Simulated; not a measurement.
MgTi:

```
CELL_PARAMETERS angstrom
5.24795 0.00000 0.00000
0.00000 4.90238 0.00000
0.00000 0.00000 6.05732
ATOMIC_POSITIONS crystal
Ti 0.91536 0.75000 0.37430
Ti 0.41536 0.75000 0.12570
Ti 0.58464 0.25000 0.87430
Ti 0.08464 0.25000 0.62570
Mg 0.91626 0.75000 0.87481
Mg 0.41625 0.75000 0.62519
Mg 0.58374 0.25000 0.37481
Mg 0.08374 0.25000 0.12519
```

The cell comes from a database or a generator and needn't be the stable form of this composition.

```yaml
Program: an electronic-structure code
Task: single point
Functional: PBE
Potentials_or_basis: built-in PAW
Cutoff: "420 eV (not typed: the program's choice for these potentials)"
k_mesh: 5 × 6 × 5
Occupations: fermi-dirac, width 0.05 eV
Spin: no spin polarisation
```

On this cell: pressure -0.6 GPa; largest force 0.438 eV/Å; band gap on the k mesh none (metal or under the smearing width).

The same run follows on a disturbed copy (atoms moved at random, drawn with an rms of 0.05 Å):

```
Ti Mg
1.0
     5.24795    0.00000    0.00000
     0.00000    4.90238    0.00000
     0.00000    0.00000    6.05732
Ti Mg
4 4
Cartesian
  4.8005 3.7018 2.2673
  2.2079 3.7450 0.7880
  3.0237 1.2569 5.2799
  0.4416 1.2037 3.7868
  4.7828 3.6734 5.3356
  2.1264 3.6428 3.7756
  3.0395 1.1996 2.2662
  0.4551 1.1697 0.7488
```

Problem. What changes?

Solution. The energy (extrapolated to zero smearing) moves by +9.7 meV/atom; pressure -0.3 GPa; largest force 0.705 eV/Å; band gap on the k mesh none (metal or under the smearing width).

Forces in eV/Å, atoms in the order of the input:
```
Ti  -0.422 -0.177 -0.153
Ti  -0.560 -0.423  0.071
Ti   0.545 -0.221 -0.175
Ti   0.209  0.060  0.262
Mg   0.053 -0.050 -0.189
Mg   0.186  0.167  0.130
Mg   0.156  0.248  0.017
Mg  -0.167  0.397  0.038
```

Stress tensor (GPa, compression positive):
```
-0.41  0.01  0.02
 0.01 -0.45 -0.04
 0.02 -0.04 -0.18
```

Run times: of two timed runs behind this (PBE single point; inputs of 8 atoms), the shorter took 7 s of wall time and the longer 16 s, on 4 threads of Arm Neoverse V1. Launch command: `dft run input.yaml --threads 4 --pin off --max-ram 10240MiB --backend cpu --events-out ev --progress --plain --runs-dir out`. The hosts were shared with other jobs. The program was a development build.
